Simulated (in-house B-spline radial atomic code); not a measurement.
**Pu⁴⁴⁺: ionisation energy by several methods**

How far do functionals differ on the ionisation energy of Pu⁴⁴⁺? Each run solves Pu⁴⁴⁺ and then the next ion ([Kr] 4d10 4f3).

Program: in-house B-spline radial atomic code version 1. Level of theory: scalar-relativistic (X2C), several functionals, spin-polarised; spherical all-electron atom at the radial basis limit. These are calculated values, not measurements, unless marked.

## 1. The atom as given

```
element       : plutonium (Z = 94)
charge        : +44
electrons     : 50
configuration : [Kr] 4d10 4f4
nucleus       : Fermi, rms radius 5.895 fm
```

The outer shells:

[Kr] 4d10 4f4
```
[Kr] core
4d [↑↓][↑↓][↑↓][↑↓][↑↓]
4f [↑ ][↑ ][↑ ][↑ ][  ][  ][  ]
```

Where spins are not typed, each open shell is filled with up spins first.

## 2. r2SCAN, a meta-GGA

The run's settings:

```ini
Z = 94
electrons = 50.0
configuration = [Kr] 4d10 4f4
hamiltonian = x2c
method = r2scan
spin_polarised = True
nucleus = fermi
rms_radius = 5.8948
mass_number = 244
atomic_mass = 244.064204401
speed_of_light = 137.035999084
```

## 3. TPSS, a meta-GGA

Changes to the settings of step 2:

```diff
@@ -4,3 +4,3 @@
 hamiltonian = x2c
-method = r2scan
+method = tpss,tpss
 spin_polarised = True
```

## 4. Hartree-Fock

Changes to the settings of step 3:

```diff
@@ -4,3 +4,3 @@
 hamiltonian = x2c
-method = tpss,tpss
+method = hf
 spin_polarised = True
```

## 5. LDA (PW92)

Changes to the settings of step 4:

```diff
@@ -4,3 +4,3 @@
 hamiltonian = x2c
-method = hf
+method = lda,pw
 spin_polarised = True
```

**Question.** The tabulated ionisation energy is 2150 ± 110 eV (tabulated theoretical; NIST Atomic Spectra Database). What does each method give, and which comes nearest?

As calculated:

| method | rung | total energy (hartree) | ΔSCF (eV) | −ε highest (eV) | ΔSCF less tabulated (eV) |
| --- | --- | --- | --- | --- | --- |
| LDA (PW92) | LDA | -28364.3657 | 2160.67 | 2122.86 (4f up) | +10.67 |
| r2SCAN | meta-GGA | -28381.3857 | 2160.77 | 2123.38 (4f up) | +10.77 |
| TPSS | meta-GGA | -28381.0475 | 2159.77 | 2122.07 (4f up) | +9.77 |
| Hartree-Fock | Hartree-Fock | -28376.1212 | 2160.08 | 2162.72 (4f up) | +10.08 |

**Reading.** Tables give 2150 ± 110 eV (tabulated theoretical; NIST Atomic Spectra Database) for the ionisation energy. TPSS misses by +9.77 eV, the least, and r2SCAN by +10.77 eV (0.50 %), the most. Mean absolute error by rung (exchange-only levels left out): LDA 10.67 eV, meta-GGA 10.27 eV, Hartree-Fock 10.08 eV. The table's own uncertainty is as large as these misses, so the order means little. All methods miss on the same side by much the same amount, which points to something that they share. Relativistic terms that these runs lack, spin-orbit coupling above all, can be far larger than the gaps between close methods, so the nearest may be so by luck. Spin-orbit coupling is left out. Open shells are averaged (over orientations, and over spins where the run is restricted), while tables refer to the lowest levels.

Members of this set that are not shown: 3 used exact exchange with fractional occupations of an open shell, which is unsound here.

Run times: 4 timed runs behind this took 0.2 to 0.39 s of wall time each, on one thread (processor not recorded).
